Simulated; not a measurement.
# A bilayer of two SnO sheets: a line through an energy map

One line of a two-coordinate grid on a bilayer of two SnO sheets (8 atoms in the cell): slide of the upper layer along the diagonal of the surface cell, from Sn5 above Sn4 is varied, at distance between the facing planes of atoms = 4.70 Å.

Program: an electronic-structure code. Level of theory: DFT PBE+D3(BJ), scalar-relativistic, plane waves, PAW. These are calculated values, not measurements.

7 further runs of the same task are left out: 7 set aside as unsound or not needed.

**1. Starting point**

It takes space group P4/mmm (No. 123, tetragonal). The conventional cell has a = 3.821 Å, b = 3.821 Å, c = 22.228 Å, α = 90.00°, β = 90.00°, γ = 90.00°. Around Sn (site symmetry 4mm) lie 4 O at 2.25 Å. Around O (site symmetry 2mm) lie 4 Sn at 2.25 Å.

Coordinates:

```xyz
8
Lattice="3.8206 0.0000 0.0000 0.0000 3.8206 0.0000 0.0000 0.0000 22.2281" Properties=species:S:1:pos:R:3 pbc="T T T"
Sn    2.8654    0.9551    4.5000
O     0.9551    0.9551    5.6820
O     2.8654    2.8654    5.6820
Sn    0.9551    2.8654    6.8641
Sn    0.9551    2.8654   11.5641
O    -0.9551    2.8654   12.7461
O     0.9551    4.7757   12.7461
Sn   -0.9551    4.7757   13.9281
```

This is the geometry of the first run shown, built on a cell relaxed beforehand with the same method.

**2. The scan**

Atoms count from 1 in the order of the input.

The upper layer of a bilayer is slid along a line and lifted, both layers rigid.

The axes are (1) slide of the upper layer along the diagonal of the surface cell, from Sn5 above Sn4: 8 values from 0.00 to 4.73 Å, periodic; (2) distance between the facing planes of atoms: 6 values from 3.50 to 5.30 Å.

Nothing else is relaxed. Energies count from the two layers apart. Points are written as (first, second).

**3. Point (0.00 Å, 4.70 Å)**

The cell repeats along c, and a dipole correction in the vacuum removes the field between the copies.

Input file input.yaml:

```yaml
crystal:
  lattice:
    - [3.8205591864, -1.44263e-05, 0.0]
    - [1.45052e-05, 3.8205591864, 0.0]
    - [0.0, 0.0, 22.2281054423]
  atoms:
    - { symbol: Sn, position: [0.7499972411, 0.2500027589, 0.2024464033] }
    - { symbol: O, position: [0.2499972411, 0.2500027589, 0.2556235112] }
    - { symbol: O, position: [0.7499972411, 0.7500027589, 0.2556235112] }
    - { symbol: Sn, position: [0.2499972411, 0.7500027589, 0.3088006191] }
    - { symbol: Sn, position: [0.2499972411, 0.7500027589, 0.5202446403] }
    - { symbol: O, position: [-0.2500027589, 0.7500027589, 0.5734217482] }
    - { symbol: O, position: [0.2499972411, 1.2500027589, 0.5734217482] }
    - { symbol: Sn, position: [-0.2500027589, 1.2500027589, 0.626598856] }
basis:
  ecutwfc: 420
kpoints:
  mp_grid: { grid: [7, 7, 1] }
hamiltonian:
  xc: pbe
  dispersion: d3bj
scf:
  occupations: { method: gaussian, width: 0.05 }
output:
  forces: true
  eigenvalues: true
efield:
  axis: 3
  dipole_correction: true
  ramp_width: 0.04
```

Command:

```sh
$ dft run input.yaml --threads 2 --pin off --max-ram 6144MiB --backend cpu --events-out ev --progress --plain --runs-dir out
```

Output, shortened:

```text
Warning: crystal.lattice misses the space group found at crystal.symmetry.tolerance 1.0e-5 in a digit that the deck types, which is why this is a warning: making the lattice exact moves one of its numbers by a whole unit of that number's last typed decimal, or more. The operation that it [...]
Warning: RAYON_NUM_THREADS=2 ignored (pool sized by the plan → 2); use --threads N
[...]
Pseudopotentials: kind: paw
Pseudopotential: Sn, paw, valence charge 14, recommended cutoff 420 eV (normal), Sn.paw
Pseudopotential: O, paw, valence charge 6, recommended cutoff 420 eV (normal), O.paw
Functional definition: PBE
[...]
Crystal: 8 atoms, lattice volume = 324.456 Å³
Basis set: ecut = 420 eV, 6355 PW (Γ), exchange–correlation on 54×54×300 points (8 copies of the dense FFT grid, shifted against one another)
[...]
SCF converged after 8 iterations
Free energy (F): -26367.724636 eV
[...]
E sigma→0 (E₀):  -26367.724636 eV
Fermi energy:    2.250065 eV
Dipole field:    D = 0.000001 V/Å  (p = 0.000002 e·Å, saw-weighted, corrected)
Work function:   Φ+ = 3.8975 eV   Φ− = 3.8975 eV
Levels:          The Fermi level and band energies are counted from a zero that moves with the ramp; work functions are not
[...]
--- Forces (eV/Å), atoms counted from 1 ---
  atom   1  Sn     0.00000000     0.00000000     0.00871776
  atom   2  O      0.00000000     0.00000000     0.00037209
  atom   3  O      0.00000000     0.00000000     0.00037209
  atom   4  Sn     0.00000000    -0.00000000     0.01858350
  atom   5  Sn    -0.00000000     0.00000000    -0.01855666
  atom   6  O     -0.00000000     0.00000000    -0.00037235
  atom   7  O     -0.00000000    -0.00000000    -0.00037235
  atom   8  Sn    -0.00000000    -0.00000000    -0.00874349
[...]
--- Band table (eV; the first three rows and the last of 10) ---
[...]
```

It took 4.2 s on 2 threads of Intel Xeon 6975P-C (Granite Rapids), shared host; peak memory 0.6 GiB.

This gives gap on the mesh 2.67 eV; ionisation potential 5.23 eV; electron affinity 2.56 eV.

Energy on the map's scale: −111 mJ/m².

**4. The run at (0.68 Å, 4.70 Å)**

input.yaml, as its differences from that of step 3:

```diff
@@ -10,6 +10,6 @@
     - { symbol: Sn, position: [0.2499972411, 0.7500027589, 0.3088006191] }
-    - { symbol: Sn, position: [0.2499972411, 0.7500027589, 0.5202446403] }
-    - { symbol: O, position: [-0.2500027589, 0.7500027589, 0.5734217482] }
-    - { symbol: O, position: [0.2499972411, 1.2500027589, 0.5734217482] }
-    - { symbol: Sn, position: [-0.2500027589, 1.2500027589, 0.626598856] }
+    - { symbol: Sn, position: [0.3749972411, 0.8750027589, 0.5202446403] }
+    - { symbol: O, position: [-0.1250027589, 0.8750027589, 0.5734217482] }
+    - { symbol: O, position: [0.3749972411, 1.3750027589, 0.5734217482] }
+    - { symbol: Sn, position: [-0.1250027589, 1.3750027589, 0.626598856] }
 basis:
```

Command:

```sh
$ dft run input.yaml --threads 2 --pin off --max-ram 6144MiB --backend cpu --events-out ev --progress --plain --runs-dir out
```

Output:

```text
Warning: RAYON_NUM_THREADS=2 ignored (pool sized by the plan → 2); use --threads N
Engine: dft, x86_64-unknown-linux-gnu
[... 4 set-up lines as earlier in the session ...]
  parameter kappa = 0.804
  parameter beta = 0.06672455060314922
  exchange = pbe_x(kappa = kappa, mu = beta*pi^2/3)
  correlation = pbe_c(beta = beta)
Crystal: 8 atoms, lattice volume = 324.456 Å³
Basis set: ecut = 420 eV, 6355 PW (Γ), exchange–correlation on 54×54×300 points (8 copies of the dense FFT grid, shifted against one another)
Bands: 48, of which v1, the nominal top of the filled ones, is band 40 counted from 1 (39 counted from 0)
Symmetry: 2 space group operations
k-points: 16 of 49 (time reversal used)
Non-local potential: Sn, projectors of the file, l = 0: 2, l = 1: 2, l = 2: 2, l = 3: 2
Non-local potential: O, projectors of the file, l = 0: 2, l = 1: 2, l = 2: 1
PAW form: soft (Blöchl's): semilocal exchange-correlation on the pseudo side does not see the compensation charge
PAW one-centre angular grid: Sn, 590 points (default); XC on 64 Gauss nodes
PAW one-centre angular grid: O, 110 points (default); XC on 64 Gauss nodes
Initial density: superposition of atomic densities (neutral atoms: chi_scale 0, normalization atom), corrected by the library's trained network
Initial wavefunctions: pseudopotential atomic-orbital guess
Functional: x = pbe(κ = 0.804, μ = 0.2195149727645171), c = pbe(β = 0.06672455060314922)
SCF iter   1: F=—  HF=-26367.728066 eV  |F-HF|=—  |Δ(HF+E_count)|=         —  Δρ=2.56e-3  dr2=6.15e-2  ethr=1.77e-3  p=0.000 e·Å  D=5.46e-10 V/Å  ΔV_dip=-0.00 eV  dr2_dipole=2.90e-9  V_vac-E_F(+/−)=3.67/3.67 eV  ⟨swp⟩=7.6  Hψ=3043  notcnv=0
efield: sawtooth ramp at fractional position 0.8945 (placed from the atoms, in the widest stretch of the axis that holds none; the zero of the levels goes with the place), width 0.0400; the density the first Hamiltonian is built on has a dipole p = 0.000 e·Å; the dipole correction subtracts the counter field D = 5.46e-10 V/Å, which shifts the + side's vacuum level by -0.00 eV against the − side's; the planar-averaged density in the ramp window peaks in size at 1.5e-4 e/Å³
preconditioner: auto → Resta (q_TF=auto, 2.160 Å⁻¹)  ε∞=2.1  [insulator: Δε(μ)=2.670 eV  Ē_g=17.540 eV  σ=0.050 eV  W_gap=1.00  n_scr=50 (ndim 8)  ℏωp=18.4 eV  f_vac=0.498  D(μ)=0.00/eV (n_scr^D=0)  ε∞_Penn≈2.1  vacuum switching on, ρ_ref=2.2e-2 e/Å³]
SCF iter   2: F=—  HF=-26367.728280 eV  |F-HF|=—  |Δ(HF+E_count)|=   2.14e-4  Δρ=2.26e-3  dr2=1.64e-2  ethr=7.69e-5  p=0.000 e·Å  D=9.77e-6 V/Å  ΔV_dip=-0.00 eV  dr2_dipole=7.49e-9  V_vac-E_F(+/−)=3.81/3.81 eV  ⟨swp⟩=3.6  Hψ=1688  notcnv=0  defer=48
SCF iter   3: F=—  HF=-26367.726934 eV  |F-HF|=—  |Δ(HF+E_count)|=   1.35e-3  Δρ=5.47e-4  dr2=1.95e-3  ethr=2.05e-5  p=-0.000 e·Å  D=-8.16e-6 V/Å  ΔV_dip=0.00 eV  dr2_dipole=3.16e-11  V_vac-E_F(+/−)=3.81/3.82 eV  ⟨swp⟩=2.0  Hψ=1036  notcnv=0  defer=48
SCF iter   4: F=—  HF=-26367.729067 eV  |F-HF|=—  |Δ(HF+E_count)|=   2.13e-3  Δρ=1.85e-4  dr2=2.75e-4  ethr=2.44e-6  p=-0.000 e·Å  D=-9.65e-6 V/Å  ΔV_dip=0.00 eV  dr2_dipole=9.33e-10  V_vac-E_F(+/−)=3.88/3.88 eV  ⟨swp⟩=2.3  Hψ=1003  notcnv=0  defer=48
SCF iter   5: F=—  HF=-26367.729419 eV  |F-HF|=—  |Δ(HF+E_count)|=   3.52e-4  Δρ=6.47e-5  dr2=2.89e-5  ethr=3.44e-7  p=0.000 e·Å  D=3.74e-6 V/Å  ΔV_dip=-0.00 eV  dr2_dipole=3.81e-10  V_vac-E_F(+/−)=3.89/3.89 eV  ⟨swp⟩=2.2  Hψ=988  notcnv=0  defer=48
SCF iter   6: F=—  HF=-26367.729214 eV  |F-HF|=—  |Δ(HF+E_count)|=   2.05e-4  Δρ=2.45e-5  dr2=2.15e-6  ethr=3.61e-8  p=-0.000 e·Å  D=-7.88e-7 V/Å  ΔV_dip=0.00 eV  dr2_dipole=3.05e-12  V_vac-E_F(+/−)=3.90/3.90 eV  ⟨swp⟩=2.4  Hψ=1191  notcnv=0  defer=48
SCF iter   7: F=—  HF=-26367.729219 eV  |F-HF|=—  |Δ(HF+E_count)|=   4.31e-6  Δρ=6.18e-6  dr2=1.30e-7  ethr=2.69e-9  p=-0.000 e·Å  D=-3.83e-7 V/Å  ΔV_dip=0.00 eV  dr2_dipole=4.49e-15  V_vac-E_F(+/−)=3.90/3.90 eV  ⟨swp⟩=2.0  Hψ=1041  notcnv=0  defer=48
SCF iter   8: F=-26367.729219 eV  HF=-26367.729219 eV  |F-HF|=1.49e-9  |Δ(HF+E_count)|=   8.72e-7  Δρ=2.00e-6  dr2=1.42e-8  ethr=1.25e-10  p=-0.000 e·Å  D=-2.31e-7 V/Å  ΔV_dip=0.00 eV  dr2_dipole=2.22e-12  V_vac-E_F(+/−)=3.90/3.90 eV  ⟨swp⟩=14.4  Hψ=3767  notcnv=0
SCF 1 converged in 8 iterations: F = -26367.729219 eV  dr2 = 1.42e-8
SCF converged after 8 iterations
Free energy (F): -26367.729219 eV
Harris-Foulkes:  -26367.729219 eV  (|F-HF|=1.49e-9)
Internal energy: -26367.729219 eV  (E = F + TS)
E sigma→0 (E₀):  -26367.729219 eV
Fermi energy:    2.246579 eV
Dipole field:    D = 0.000001 V/Å  (p = 0.000002 e·Å, saw-weighted, corrected)
Work function:   Φ+ = 3.8988 eV   Φ− = 3.8988 eV
Levels:          The Fermi level and band energies are counted from a zero that moves with the ramp; work functions are not
--- Per-component energies (eV) ---
  E_band       = -991.556898
  E_kinetic    = 1444.639094
  E_local      = -35672.377814  (includes V_loc(G=0)·N_el)
  E_nonlocal   = 63.437223
  E_hartree    = 17745.701175
  E_xc         = -1824.884896
  E_vxc        = -759.284316  (∫ρ·V_xc dr)
  E_paw        = -17175.021596  (= ΣΔE_a)
  E_vpaw       = -1559.385511  (= ΣTr[D̂ρ^β])
  E_aug_tail   = 0.009617  (compensation charges beyond the density's cutoff)
  E_efield     = 0.000000  (sawtooth field / dipole correction)
  E_vefield    = 0.000000  (∫n·V_field dr)
  E_ewald      = 9051.968951
  E_disp       = -1.200972  (pairwise vdW)
  E_smearing   = -0.000000  (= −TS)
  E_closure    = 0.000000  (closes the sum)
  Σ components = -26367.729219   (vs F -26367.729219, Δ=0.00e0)
--- Forces (eV/Å), atoms counted from 1 ---
  atom   1  Sn    -0.00105111    -0.00105110     0.00914395
  atom   2  O      0.00199605    -0.00529165     0.00148720
  atom   3  O     -0.00529163     0.00199609     0.00148720
  atom   4  Sn    -0.00439115    -0.00439112     0.02866532
  atom   5  Sn     0.00439136     0.00439132    -0.02863603
  atom   6  O      0.00529134    -0.00199604    -0.00148760
  atom   7  O     -0.00199600     0.00529136    -0.00148760
  atom   8  Sn     0.00105106     0.00105106    -0.00917132
  max |Σ_I F_I| component: 1.13e-6 eV/Å
--- Band table (eV; the first three rows and the last of 16) ---
  k-point 0: bands = ["-19.8329", "-19.8328", "-19.4747", "-19.4746", "-19.4306", "-19.4305", "-19.4304", "-19.4304", "-19.4213", "-19.4212", "-19.3889", "-19.3889", "-19.3839", "-19.3832", "-19.3548", "-19.3542", "-19.3491", "-19.3491", "-19.3490", "-19.3490", "-17.8960", "-17.8957", "-15.3997", "-15.3995", "-6.1675", "-6.1256", "-3.8934", "-3.8933", "-3.8928", "-3.8927", "-3.0645", "-2.8805", "-1.3150", "-1.3145", "-0.9062", "-0.9061", "-0.9059", "-0.9059", "0.4998", "0.8800", "3.5830", "3.9282", "3.9283", "4.6040", "5.8880", "6.3339", "6.3343", "6.4030"]
  k-point 1: bands = ["-19.8235", "-19.8234", "-19.4746", "-19.4745", "-19.4332", "-19.4331", "-19.4300", "-19.4299", "-19.4255", "-19.4254", "-19.4147", "-19.4146", "-19.3862", "-19.3861", "-19.3775", "-19.3768", "-19.3496", "-19.3495", "-19.3406", "-19.3400", "-17.7341", "-17.7338", "-15.4949", "-15.4948", "-6.1153", "-6.0778", "-3.8908", "-3.8858", "-3.7667", "-3.7661", "-3.2947", "-3.1730", "-1.5424", "-1.5301", "-1.0833", "-1.0830", "-0.9093", "-0.8272", "0.5403", "0.9008", "4.0390", "4.3305", "4.3443", "5.0523", "5.4853", "5.6690", "6.1429", "6.5122"]
  k-point 2: bands = ["-19.7974", "-19.7973", "-19.5657", "-19.5656", "-19.4392", "-19.4391", "-19.4345", "-19.4345", "-19.4299", "-19.4299", "-19.4269", "-19.4267", "-19.3786", "-19.3785", "-19.3607", "-19.3601", "-19.3525", "-19.3524", "-19.3367", "-19.3361", "-17.3235", "-17.3233", "-15.7815", "-15.7813", "-5.9397", "-5.9115", "-4.0205", "-3.9733", "-3.7306", "-3.7189", "-3.4026", "-3.4021", "-1.9448", "-1.9376", "-1.5580", "-1.5576", "-0.7649", "-0.5693", "0.5753", "0.8764", "4.3423", "4.6184", "4.6700", "4.9992", "5.1856", "5.7783", "5.8830", "6.3229"]
  k-point 15: bands = ["-19.7677", "-19.7676", "-19.7535", "-19.7534", "-19.4413", "-19.4412", "-19.4398", "-19.4398", "-19.4091", "-19.4091", "-19.4075", "-19.4074", "-19.3454", "-19.3452", "-19.3425", "-19.3424", "-19.3289", "-19.3286", "-19.3274", "-19.3264", "-16.3476", "-16.3474", "-16.2179", "-16.2178", "-6.6521", "-6.6474", "-6.5198", "-6.5148", "-3.2612", "-3.2502", "-3.0296", "-3.0254", "-0.5203", "-0.5197", "-0.2878", "-0.2876", "-0.1517", "0.0272", "0.1309", "0.2965", "3.6796", "3.8956", "3.9826", "4.1381", "5.6386", "5.8352", "6.1187", "6.1421"]
```

It took 6.8 s on 2 threads of Intel Xeon 6975P-C (Granite Rapids), shared host; peak memory 0.62 GiB.

Read from this run: gap on the mesh 2.67 eV; ionisation potential 5.24 eV; electron affinity 2.56 eV.

On the map this point reads −116 mJ/m².

(Continued in part 2 of 4.)
